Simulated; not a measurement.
**KGeIr: a trial structure relaxed**

Aim: relax a trial structure of KGeIr and see where it ends.

Method: DFT PBE, scalar-relativistic, plane waves, PAW.

## 1. The system as given

The structure is tetragonal, space group P4mm (No. 99). Conventional cell: a = 4.942 Å, b = 4.942 Å, c = 17.000 Å, α = 90.00°, β = 90.00°, γ = 90.00°. K (site symmetry 4mm) has 4 Ge at 3.68 Å and 4 Ir at 3.76 Å as nearest neighbours. Around Ge (site symmetry 4mm) lie 1 Ir at 2.53 Å. Ir (site symmetry 4mm) is surrounded by 1 Ge at 2.53 Å.

Coordinates:

```
CELL_PARAMETERS angstrom
4.94244 0.00000 0.00000
0.00000 4.94244 0.00000
0.00000 0.00000 17.00000
ATOMIC_POSITIONS crystal
K 0.00000 0.00000 0.50741
Ge 0.50000 0.50000 0.57437
Ir 0.50000 0.50000 0.42563
```

The cell is invented: Its size is a rough estimate.

It is a sheet, periodic along a and b, with vacuum along c; volumes and pressures of the box carry no meaning, and space groups named for it are those of the box.

## 2. The guess as it stands, on a coarse mesh

input.yaml

```yaml
crystal:
  lattice:
    - [4.94244032, 0.0, 0.0]
    - [0.0, 4.94244032, 0.0]
    - [0.0, 0.0, 17.0]
  atoms:
    - { symbol: K, position: [0.0, 0.0, 0.50741176] }
    - { symbol: Ge, position: [0.5, 0.5, 0.5743667] }
    - { symbol: Ir, position: [0.5, 0.5, 0.4256333] }
  periodic: [true, true, false]
basis:
  ecutwfc: 420
kpoints:
  mp_grid: { grid: [4, 4, 1] }
hamiltonian:
  xc: pbe
scf:
  occupations: { method: gaussian, width: 0.1 }
  lower_state_search: "off"
output:
  forces: true
  stress: true
  eigenvalues: true
```

Launch:

```
> dft run input.yaml --threads 1 --pin off --max-ram 2048MiB --backend cpu --events-out ev --progress --plain --runs-dir out
```

The log of the run, shortened:

```text
Warning: crystal.periodic: the lattice vector that does not repeat stood 0.000° off the slab's normal, 17.000 Å along it as the deck builds it. The run solves the slab on a vector along the normal, 28.857 Å long, with every atom where it was (on the deck's vector they left 14.47 Å outside [...]
Warning: RAYON_NUM_THREADS=1 ignored (pool sized by the plan → 1); use --threads N
[...]
Pseudopotentials: kind: paw
Pseudopotential: K, paw, valence charge 9, recommended cutoff 420 eV (normal), K.paw
Pseudopotential: Ge, paw, valence charge 14, recommended cutoff 420 eV (normal), Ge.paw
Pseudopotential: Ir, paw, valence charge 17, recommended cutoff 420 eV (normal), Ir.paw
Functional definition: PBE
[...]
Crystal: 3 atoms, lattice volume = 704.909 Å³
[...]
SCF iter   1: F=—  HF=-17763.797938 eV  |F-HF|=—  |Δ(HF+E_count)|=         —  Δρ=1.35e-2  dr2=8.24e0  ethr=1.77e-3  ⟨swp⟩=9.0  Hψ=759  notcnv=0
[...]
SCF iter  10: F=-17763.507540 eV  HF=-17763.507540 eV  |F-HF|=7.43e-8  |Δ(HF+E_count)|=   1.80e-7  Δρ=1.12e-6  dr2=1.18e-8  ethr=2.50e-10  ⟨swp⟩=9.5  Hψ=674  notcnv=0
[...]
SCF converged after 10 iterations
Free energy (F): -17763.507540 eV
[...]
E sigma→0 (E₀):  -17763.489668 eV
Entropy (-TS):   -0.035743 eV (-11.914 meV/atom)
Fermi energy:    -3.976336 eV
[...]
--- Forces (eV/Å), atoms counted from 1 ---
  atom   1  K     -0.00000000     0.00000000    -0.58640616
  atom   2  Ge     0.00000000     0.00000000    -3.59209126
  atom   3  Ir    -0.00000000     0.00000000     4.17852270
[...]
--- 2D stress c σ (N/m, compression-positive) ---
       -0.740403       0.000000       0.000000
        0.000000      -0.740403       0.000000
        0.000000       0.000000       0.000000
  P = ½ c Tr σ = -0.7404 N/m
--- Band table (eV; the first three rows and the last of 6) ---
[... band rows left out ...]
[...]
```

Run time: 9.1 s. Hardware: 1 thread of Arm Neoverse V2, shared host; peak memory 0.63 GiB.

Read-out: largest force 4.18 eV/Å, gap on this mesh none (metal). A guess like this is first relaxed loosely on the coarse mesh.

[end of part 1 of 3]
